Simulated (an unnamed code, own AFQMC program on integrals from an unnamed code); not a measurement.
**Co+ (triplet): quantum Monte Carlo beside coupled cluster, def2-TZVPP**

How near does AFQMC come to the top of the ladder for Co+ (triplet)?

Method: def2-TZVPP, frozen cores; program: unnamed code, Gaussian basis, and an in-house AFQMC program on its integrals; all values are calculated.

To be run: PBE (unrestricted); CCSD(T) on UHF; CCSDT(Q) on UHF; r2SCAN (unrestricted); PBE0 (unrestricted); B3LYP (unrestricted); wB97M-V (unrestricted); B2PLYP (unrestricted); CCSD(T) on UHF; Phaseless AFQMC, CISD trial on UHF.

10 further runs of the same task are left out: 1 that didn't finish, 9 set aside as unsound or not needed.

### 1 The atom

A free atom, in its lowest state of this spin that the program finds.

1 atom, charge 1, spin multiplicity 3.

### 2 PBE (unrestricted)

in.yaml

```yaml
crystal:
  periodic: [false, false, false]
  atoms:
    - {symbol: Co, position_ang: [0.000000, 0.000000, 0.000000]}
basis:
  gaussian: {orbitals: def2-TZVPP}
total_charge: 1
magnetization: {spin_polarized: true, initial_magnetization: 2}
hamiltonian: {xc: {name: PBE}}
output: {orbitals: {seedname: orbitals}}
```

On the command line:

```bash
dft run in.yaml --threads 1 --pin off --events-out ev --progress --plain --max-ram 5120MiB --backend cpu
```

Standard output:

```text
Functional definition: PBE
  name "PBE"
  cite "Perdew, Burke & Ernzerhof, Phys. Rev. Lett. 77, 3865 (1996) doi:10.1103/PhysRevLett.77.3865"
  parent pbe
  parameter kappa = 0.804
  parameter beta = 0.06672455060314922
  exchange = pbe_x(kappa = kappa, mu = beta*pi^2/3)
  correlation = pbe_c(beta = beta)
486 factors; their error is unknown
mean field evaluation 1: about -37578.3809 eV, gradient 1.4e2 eV
mean field evaluation 2: about -37145.7847 eV, gradient 3.3e2 eV
mean field evaluation 4: about -37609.3453 eV, gradient 2.9e1 eV
mean field evaluation 8: about -37611.4577 eV, gradient 2.0e0 eV
mean field evaluation 16: about -37611.4575 eV, gradient 1.5e-3 eV
mean field evaluation 32: about -37610.9133 eV, gradient 2.5e0 eV
mean field evaluation 64: about -37610.4127 eV, gradient 1.2e1 eV
mean field evaluation 96: about -37611.4575 eV, gradient 1.3e-5 eV
mean field evaluation 128: about -37609.8202 eV, gradient 2.1e1 eV
mean field evaluation 160: about -37611.2649 eV, gradient 1.7e0 eV
mean field evaluation 192: about -37611.4575 eV, gradient 6.8e-6 eV
mean field evaluation 224: about -37592.5871 eV, gradient 7.1e1 eV
mean field evaluation 256: about -37609.1356 eV, gradient 4.0e0 eV
mean field evaluation 288: about -37611.4581 eV, gradient 5.8e-2 eV
mean field -37611.45749264 eV, -1382.1955688930 hartree, gradient 6.8e-6 eV, S^2 2.001783; 23 other end points of the search recorded, 0 dependent functions left out
reference -37611.45751863 eV, -1382.1955698482 hartree; 14, 12 occupied and 50, 52 virtual orbitals, 486 factors
Total energy: -37611.45751863 eV, -1382.1955698482 hartree
```

Run time: 11 s. Hardware: 1 thread of AMD EPYC 7R13 (Zen 3), shared host; peak memory 1.6 GiB.

From the report: ⟨S²⟩ of the determinant 2.002 (pure triplet: 2.00).

### 3 CCSD(T) on UHF

in.yaml: that of step 2 with these lines changed.

```diff
@@ -8,3 +8,2 @@
 magnetization: {spin_polarized: true, initial_magnetization: 2}
-hamiltonian: {xc: {name: PBE}}
-output: {orbitals: {seedname: orbitals}}
+correlation: {method: ccsd_t, electrons: outside_noble_gas, hamiltonian_folder: ham}
```

On the command line:

```bash
dft run in.yaml --threads 1 --pin off --events-out ev --progress --plain --max-ram 15360MiB --backend cuda --devices 0, --max-vram 18GiB
```

Standard output:

```text
Functional definition: HF
  name "HF"
  cite "Fock, Z. Phys. 61, 126 (1930) doi:10.1007/BF01340294"
  parent pbe
  exchange = exact_x
  correlation = 0
451 factors; integrals over basis functions are off by at most 1.9e-4 eV
mean field evaluation 1: about -37567.0143 eV, gradient 9.6e1 eV
mean field evaluation 2: about -37567.0161 eV, gradient 9.6e1 eV
mean field evaluation 4: about -37581.4527 eV, gradient 5.1e0 eV
mean field evaluation 8: about -37581.5025 eV, gradient 1.2e-1 eV
mean field evaluation 16: about -37581.8959 eV, gradient 7.6e-2 eV
mean field evaluation 32: about -37580.8936 eV, gradient 1.8e-1 eV
mean field evaluation 64: about -37581.8908 eV, gradient 2.6e-1 eV
mean field evaluation 96: about -37581.5028 eV, gradient 2.4e-6 eV
mean field evaluation 128: about -37580.6898 eV, gradient 1.1e-3 eV
mean field evaluation 160: about -37582.0029 eV, gradient 3.4e-5 eV
mean field evaluation 192: about -37580.9128 eV, gradient 1.8e0 eV
mean field evaluation 224: about -37582.1330 eV, gradient 4.5e0 eV
mean field evaluation 256: about -37580.7904 eV, gradient 1.7e0 eV
mean field evaluation 288: about -37582.4534 eV, gradient 5.0e-6 eV
mean field evaluation 320: about -37581.8962 eV, gradient 2.7e-2 eV
mean field evaluation 352: about -37580.3046 eV, gradient 8.1e0 eV
mean field evaluation 384: about -37580.8724 eV, gradient 2.7e-1 eV
mean field evaluation 416: about -37582.4533 eV, gradient 1.8e-2 eV
mean field evaluation 448: about -37580.8147 eV, gradient 1.9e-2 eV
mean field evaluation 480: about -37580.9019 eV, gradient 1.3e-1 eV
mean field evaluation 512: about -37580.9022 eV, gradient 2.0e0 eV
mean field evaluation 544: about -37580.8002 eV, gradient 3.1e-1 eV
mean field evaluation 576: about -37582.0029 eV, gradient 5.2e-2 eV
mean field evaluation 608: about -37580.7774 eV, gradient 1.5e0 eV
mean field evaluation 640: about -37580.7807 eV, gradient 1.3e0 eV
mean field evaluation 672: about -37580.9091 eV, gradient 2.3e-2 eV
mean field evaluation 704: about -37580.0004 eV, gradient 7.7e-1 eV
mean field evaluation 736: about -37579.8617 eV, gradient 4.7e-1 eV
mean field evaluation 768: about -37579.8673 eV, gradient 2.7e-1 eV
mean field evaluation 800: about -37581.5421 eV, gradient 3.9e0 eV
mean field evaluation 832: about -37581.8941 eV, gradient 4.0e-1 eV
mean field evaluation 864: about -37581.5028 eV, gradient 2.3e-4 eV
mean field evaluation 896: about -37580.9026 eV, gradient 2.3e-1 eV
mean field evaluation 928: about -37580.9091 eV, gradient 4.0e-3 eV
mean field evaluation 960: about -37580.9058 eV, gradient 1.0e-1 eV
mean field evaluation 992: about -37580.8763 eV, gradient 3.8e0 eV
mean field evaluation 1024: about -37580.9091 eV, gradient 2.8e-4 eV
mean field -37582.45335387 eV, -1381.1296864530 hartree, gradient 2.3e-6 eV, S^2 3.007463; 21 other end points of the search recorded, 0 dependent functions left out
determinant -37582.45335387 eV, -1381.1296864530 hartree, with singles and doubles -37587.98957415 eV, -1381.3331387958 hartree
determinant -37582.00290167 eV, -1381.1131326400 hartree, with singles and doubles -37587.73352632 eV, -1381.3237292115 hartree
determinant -37581.89629967 eV, -1381.1092150885 hartree, with singles and doubles -37588.94145432 eV, -1381.3681197467 hartree
determinant -37581.50275603 eV, -1381.0947526264 hartree, with singles and doubles -37588.68541743 eV, -1381.3587105646 hartree
determinant -37580.90912725 eV, -1381.0729371712 hartree, with singles and doubles -37587.15866192 eV, -1381.3026033344 hartree
determinant -37580.90413305 eV, -1381.0727536378 hartree, with singles and doubles -37587.12840720 eV, -1381.3014914940 hartree
determinant -37580.81456496 eV, -1381.0694620714 hartree, with singles and doubles -37587.06697297 eV, -1381.2992338276 hartree
determinant -37580.78472580 eV, -1381.0683655022 hartree, with singles and doubles -37587.01246993 eV, -1381.2972308780 hartree
determinant -37580.68983331 eV, -1381.0648782678 hartree, with singles and doubles -37586.57956330 eV, -1381.2813218528 hartree
determinant -37582.45335387 eV, -1381.1296864530 hartree, with singles and doubles -37587.97940959 eV, -1381.3327652548 hartree
determinant -37581.89629967 eV, -1381.1092150885 hartree, with singles and doubles -37588.86755701 eV, -1381.3654040704 hartree
determinant -37581.50275603 eV, -1381.0947526264 hartree, with singles and doubles -37588.59955410 eV, -1381.3555551452 hartree
9 core orbitals not correlated: weight in the atoms' cores, before any rotation towards them, 0.999 or more for the frozen orbitals, at most 0.000 for the correlated occupied ones
reference -37581.89629967 eV, -1381.1092150885 hartree; 5, 3 occupied and 50, 52 virtual orbitals, 451 factors
second order -7.49181716 eV of doubles, -0.00000000 eV of singles
cycle   1  -6.97125470 eV  change    2.6e-6 eV  update   7.8e-6
perturbative correction -0.22214669 eV, -0.0081637403 hartree
Total energy: -37589.08970105 eV, -1381.3735677137 hartree
```

It took 22 s on 1 × NVIDIA H100 80GB HBM3 with 1 thread of AMD EPYC 7R13 (Zen 3), shared host; peak host memory 1.6 GiB.

From the report: ⟨S²⟩ of the determinant 2.005 (pure triplet: 2.00); correlation -7.1934 eV; T1 0.013; largest double amplitude 0.02.

This run also writes the integrals to the folder ham.

### 4 CCSDT(Q) on UHF

in.yaml: that of step 3 with these lines changed.

```diff
@@ -8,2 +8,2 @@
 magnetization: {spin_polarized: true, initial_magnetization: 2}
-correlation: {method: ccsd_t, electrons: outside_noble_gas, hamiltonian_folder: ham}
+correlation: {method: ccsdt_q, electrons: outside_noble_gas}
```

The command is unchanged.

Standard output:

```text
Functional definition: HF
  name "HF"
  cite "Fock, Z. Phys. 61, 126 (1930) doi:10.1007/BF01340294"
  parent pbe
  exchange = exact_x
  correlation = 0
714 factors; integrals over basis functions are off by at most 3.9e-8 eV
mean field evaluation 1: about -37567.0142 eV, gradient 9.6e1 eV
mean field evaluation 2: about -37567.0160 eV, gradient 9.6e1 eV
mean field evaluation 4: about -37581.4527 eV, gradient 5.1e0 eV
mean field evaluation 8: about -37581.5028 eV, gradient 2.3e-3 eV
mean field evaluation 16: about -37581.8959 eV, gradient 7.7e-2 eV
mean field evaluation 32: about -37582.4534 eV, gradient 5.1e-4 eV
mean field evaluation 64: about -37581.8963 eV, gradient 4.0e-4 eV
mean field evaluation 96: about -37581.8963 eV, gradient 2.0e-6 eV
mean field evaluation 128: about -37573.6442 eV, gradient 3.4e1 eV
mean field evaluation 160: about -37580.8391 eV, gradient 1.1e0 eV
mean field evaluation 192: about -37582.4169 eV, gradient 3.7e0 eV
mean field evaluation 224: about -37581.9911 eV, gradient 1.6e0 eV
mean field evaluation 256: about -37580.9032 eV, gradient 3.6e-2 eV
mean field evaluation 288: about -37581.7609 eV, gradient 1.1e0 eV
mean field evaluation 320: about -37580.9091 eV, gradient 2.7e-3 eV
mean field evaluation 352: about -37580.9037 eV, gradient 5.9e-2 eV
mean field evaluation 384: about -37580.9041 eV, gradient 1.8e-3 eV
mean field evaluation 416: about -37582.3062 eV, gradient 1.0e0 eV
mean field evaluation 448: about -37580.7821 eV, gradient 5.1e-1 eV
mean field evaluation 480: about -37580.7738 eV, gradient 3.0e-1 eV
mean field evaluation 512: about -37580.8678 eV, gradient 2.0e-1 eV
mean field evaluation 544: about -37582.4319 eV, gradient 1.8e0 eV
mean field evaluation 576: about -37582.4531 eV, gradient 1.5e-1 eV
mean field evaluation 608: about -37580.9041 eV, gradient 3.7e-4 eV
mean field evaluation 640: about -37581.7983 eV, gradient 2.0e0 eV
mean field evaluation 672: about -37580.9079 eV, gradient 2.0e-1 eV
mean field evaluation 704: about -37580.3361 eV, gradient 1.7e0 eV
mean field evaluation 736: about -37579.2559 eV, gradient 1.7e0 eV
mean field evaluation 768: about -37579.4655 eV, gradient 2.4e-1 eV
mean field evaluation 800: about -37581.5027 eV, gradient 8.0e-2 eV
mean field -37582.45335629 eV, -1381.1296865419 hartree, gradient 9.9e-7 eV, S^2 3.007463; 16 other end points of the search recorded, 0 dependent functions left out
determinant -37582.45335629 eV, -1381.1296865419 hartree, with singles and doubles -37587.98946430 eV, -1381.3331347587 hartree
determinant -37582.00290402 eV, -1381.1131327261 hartree, with singles and doubles -37587.73357577 eV, -1381.3237310286 hartree
determinant -37581.89629982 eV, -1381.1092150940 hartree, with singles and doubles -37588.94152721 eV, -1381.3681224251 hartree
determinant -37581.50275620 eV, -1381.0947526327 hartree, with singles and doubles -37588.68543553 eV, -1381.3587112296 hartree
determinant -37580.90913113 eV, -1381.0729373139 hartree, with singles and doubles -37587.16050443 eV, -1381.3026710454 hartree
determinant -37580.90413689 eV, -1381.0727537789 hartree, with singles and doubles -37587.12819928 eV, -1381.3014838530 hartree
determinant -37580.81456881 eV, -1381.0694622128 hartree, with singles and doubles -37587.06640016 eV, -1381.2992127774 hartree
determinant -37582.45335629 eV, -1381.1296865419 hartree, with singles and doubles -37587.97943442 eV, -1381.3327661675 hartree
determinant -37581.89629982 eV, -1381.1092150940 hartree, with singles and doubles -37588.86755478 eV, -1381.3654039886 hartree
determinant -37581.50275620 eV, -1381.0947526327 hartree, with singles and doubles -37588.59955703 eV, -1381.3555552531 hartree
9 core orbitals not correlated: weight in the atoms' cores, before any rotation towards them, 0.999 or more for the frozen orbitals, at most 0.000 for the correlated occupied ones
reference -37581.89629982 eV, -1381.1092150940 hartree; 5, 3 occupied and 50, 52 virtual orbitals, 714 factors
second order -7.49182315 eV of doubles, -0.00000000 eV of singles
cycle   1  -6.77463876 eV  change    7.2e-1 eV  update   8.3e-2
cycle   2  -7.05908121 eV  change   -2.8e-1 eV  update   6.0e-2
cycle   3  -7.17542816 eV  change   -1.2e-1 eV  update   1.1e-2
cycle   4  -7.20556235 eV  change   -3.0e-2 eV  update   6.7e-3
cycle   5  -7.18790013 eV  change    1.8e-2 eV  update   3.4e-3
cycle   6  -7.18400571 eV  change    3.9e-3 eV  update   1.9e-3
cycle   7  -7.18638926 eV  change   -2.4e-3 eV  update   1.1e-3
cycle   8  -7.18974902 eV  change   -3.4e-3 eV  update   5.2e-4
cycle   9  -7.18967058 eV  change    7.8e-5 eV  update   3.0e-4
cycle  10  -7.18941341 eV  change    2.6e-4 eV  update   1.9e-4
cycle  11  -7.18909491 eV  change    3.2e-4 eV  update   1.3e-4
cycle  12  -7.18899325 eV  change    1.0e-4 eV  update   8.2e-5
cycle  13  -7.18898989 eV  change    3.4e-6 eV  update   5.6e-5
cycle  14  -7.18901968 eV  change   -3.0e-5 eV  update   2.4e-5
cycle  15  -7.18904600 eV  change   -2.6e-5 eV  update   1.4e-5
cycle  16  -7.18905238 eV  change   -6.4e-6 eV  update   6.6e-6
cycle  17  -7.18904441 eV  change    8.0e-6 eV  update   4.0e-6
cycle  18  -7.18904351 eV  change    9.0e-7 eV  update   2.9e-6
cycle  19  -7.18904439 eV  change   -8.8e-7 eV  update   2.0e-6
cycle  20  -7.18904401 eV  change    3.8e-7 eV  update   1.7e-6
cycle  21  -7.18904379 eV  change    2.2e-7 eV  update   1.4e-6
cycle  22  -7.18904390 eV  change   -1.1e-7 eV  update   1.2e-6
cycle  23  -7.18904399 eV  change   -9.1e-8 eV  update   1.0e-6
perturbative correction -0.00265272 eV, -0.0000974855 hartree
Total energy: -37589.08799653 eV, -1381.3735050734 hartree
```

Run time: 14 s. Hardware: 1 × NVIDIA H100 80GB HBM3 with 1 thread of AMD EPYC 7R13 (Zen 3), shared host; peak host memory 1.6 GiB.

From the report: ⟨S²⟩ of the determinant 2.005 (pure triplet: 2.00); correlation -7.1917 eV; T1 0.011; largest double amplitude 0.03.

### 5 r2SCAN (unrestricted)

in.yaml: that of step 4 with these lines changed.

```diff
@@ -8,2 +8,2 @@
 magnetization: {spin_polarized: true, initial_magnetization: 2}
-correlation: {method: ccsdt_q, electrons: outside_noble_gas}
+hamiltonian: {xc: {name: r2SCAN}}
```

On the command line:

```bash
dft run in.yaml --threads 1 --pin off --events-out ev --progress --plain --max-ram 5120MiB --backend cpu
```

Standard output:

```text
Functional definition: r2SCAN
  name "r2SCAN"
  cite "Furness, Kaplan, Ning, Perdew & Sun, J. Phys. Chem. Lett. 11, 8208 (2020) doi:10.1021/acs.jpclett.0c02405"
  cite "Furness, Kaplan, Ning, Perdew & Sun, J. Phys. Chem. Lett. 11, 9248 (2020) doi:10.1021/acs.jpclett.0c03077"
  parent r2scan
  parameter k0 = 0.174
  parameter k1 = 0.065
  parameter a1 = 4.9479
  exchange = r2scan_x(k0 = k0, k1 = k1, a1 = a1)
  correlation = r2scan_c
486 factors; their error is unknown
mean field evaluation 1: about -37585.9487 eV, gradient 1.3e2 eV
mean field evaluation 2: about -37159.4554 eV, gradient 3.2e2 eV
mean field evaluation 4: about -37617.0272 eV, gradient 1.6e1 eV
mean field evaluation 8: about -37617.5907 eV, gradient 3.5e-1 eV
mean field evaluation 16: about -37617.5768 eV, gradient 1.7e-3 eV
mean field evaluation 32: about -37617.5768 eV, gradient 6.9e-5 eV
mean field evaluation 64: about -37615.4453 eV, gradient 2.8e-1 eV
mean field evaluation 96: about -37617.5780 eV, gradient 5.0e-2 eV
mean field evaluation 128: about -37616.2402 eV, gradient 7.1e0 eV
mean field evaluation 160: about -37617.5146 eV, gradient 5.2e0 eV
mean field evaluation 192: about -37617.5768 eV, gradient 7.0e-3 eV
mean field evaluation 224: about -37617.2627 eV, gradient 2.3e0 eV
mean field evaluation 256: about -37617.5455 eV, gradient 5.9e-1 eV
mean field -37617.57682084 eV, -1382.4204500565 hartree, gradient 5.0e-6 eV, S^2 2.001832; 30 other end points of the search recorded, 0 dependent functions left out
reference -37617.57683073 eV, -1382.4204504199 hartree; 14, 12 occupied and 50, 52 virtual orbitals, 486 factors
Total energy: -37617.57683073 eV, -1382.4204504199 hartree
```

Wall time 25 s (1 thread of AMD EPYC 7R13 (Zen 3), shared host); peak memory 1.6 GiB.

From the report: ⟨S²⟩ of the determinant 2.002 (pure triplet: 2.00).

### 6 PBE0 (unrestricted)

in.yaml: that of step 5 with these lines changed.

```diff
@@ -8,2 +8,3 @@
 magnetization: {spin_polarized: true, initial_magnetization: 2}
-hamiltonian: {xc: {name: r2SCAN}}
+hamiltonian: {xc: {name: PBE0}}
+output: {orbitals: {seedname: orbitals}}
```

Launched as before.

Standard output:

```text
Functional definition: PBE0
  name "PBE0"
  cite "Adamo & Barone, J. Chem. Phys. 110, 6158 (1999) doi:10.1063/1.478522"
  cite "Perdew, Burke & Ernzerhof, Phys. Rev. Lett. 77, 3865 (1996) doi:10.1103/PhysRevLett.77.3865"
  parent pbe
  parameter a = 0.25
  parameter kappa = 0.804
  parameter beta = 0.06672455060314922
  exchange = (1 - a)*pbe_x(kappa = kappa, mu = beta*pi^2/3) + a*exact_x
  correlation = pbe_c(beta = beta)
571 factors; their error is unknown
mean field evaluation 1: about -37585.4430 eV, gradient 1.3e2 eV
mean field evaluation 2: about -37180.0681 eV, gradient 3.1e2 eV
mean field evaluation 4: about -37610.5147 eV, gradient 2.7e1 eV
mean field evaluation 8: about -37611.8889 eV, gradient 3.7e-1 eV
mean field evaluation 16: about -37612.0282 eV, gradient 2.6e-3 eV
mean field evaluation 32: about -37612.0282 eV, gradient 6.4e-5 eV
mean field -37612.02823240 eV, -1382.2165431924 hartree, gradient 6.4e-5 eV, S^2 2.002298; 3 other end points of the search recorded, 0 dependent functions left out
reference -37612.02825234 eV, -1382.2165439250 hartree; 14, 12 occupied and 50, 52 virtual orbitals, 571 factors
Total energy: -37612.02825234 eV, -1382.2165439250 hartree
```

Run time: 1.2 s. Hardware: 1 thread of AMD EPYC 7R13 (Zen 3), shared host; peak memory 1.6 GiB.

From the report: ⟨S²⟩ of the determinant 2.002 (pure triplet: 2.00).

### 7 B3LYP (unrestricted)

in.yaml: that of step 6 with these lines changed.

```diff
@@ -8,3 +8,2 @@
 magnetization: {spin_polarized: true, initial_magnetization: 2}
-hamiltonian: {xc: {name: PBE0}}
-output: {orbitals: {seedname: orbitals}}
+hamiltonian: {xc: {name: B3LYP}}
```

Launched as before.

Standard output:

```text
Functional definition: B3LYP
  name "B3LYP"
  cite "Stephens, Devlin, Chabalowski & Frisch, J. Phys. Chem. 98, 11623 (1994) doi:10.1021/j100096a001"
  cite "Becke, Phys. Rev. A 38, 3098 (1988) doi:10.1103/PhysRevA.38.3098"
  cite "Lee, Yang & Parr, Phys. Rev. B 37, 785 (1988) doi:10.1103/PhysRevB.37.785"
  cite "Vosko, Wilk & Nusair, Can. J. Phys. 58, 1200 (1980) doi:10.1139/p80-159"
  parameter a0 = 0.2
  parameter ax = 0.72
  parameter ac = 0.81
  exchange = (1 - a0 - ax)*slater_x + ax*b88_x + a0*exact_x
  correlation = (1 - ac)*vwn_rpa_c + ac*lyp_c
556 factors; their error is unknown
mean field evaluation 1: about -37590.2777 eV, gradient 1.3e2 eV
mean field evaluation 2: about -37183.2561 eV, gradient 3.1e2 eV
mean field evaluation 4: about -37616.2835 eV, gradient 3.2e1 eV
mean field evaluation 8: about -37617.9185 eV, gradient 5.2e0 eV
mean field evaluation 16: about -37619.3146 eV, gradient 6.4e-3 eV
mean field evaluation 32: about -37619.3146 eV, gradient 6.9e-6 eV
mean field -37619.31455735 eV, -1382.4843106954 hartree, gradient 6.9e-6 eV, S^2 2.002528; 4 other end points of the search recorded, 0 dependent functions left out
reference -37619.31471238 eV, -1382.4843163924 hartree; 14, 12 occupied and 50, 52 virtual orbitals, 556 factors
Total energy: -37619.31471238 eV, -1382.4843163924 hartree
```

Wall time 1.9 s (1 thread of AMD EPYC 7R13 (Zen 3), shared host); peak memory 1.6 GiB.

From the report: ⟨S²⟩ of the determinant 2.003 (pure triplet: 2.00).

[end of part 1 of 2]
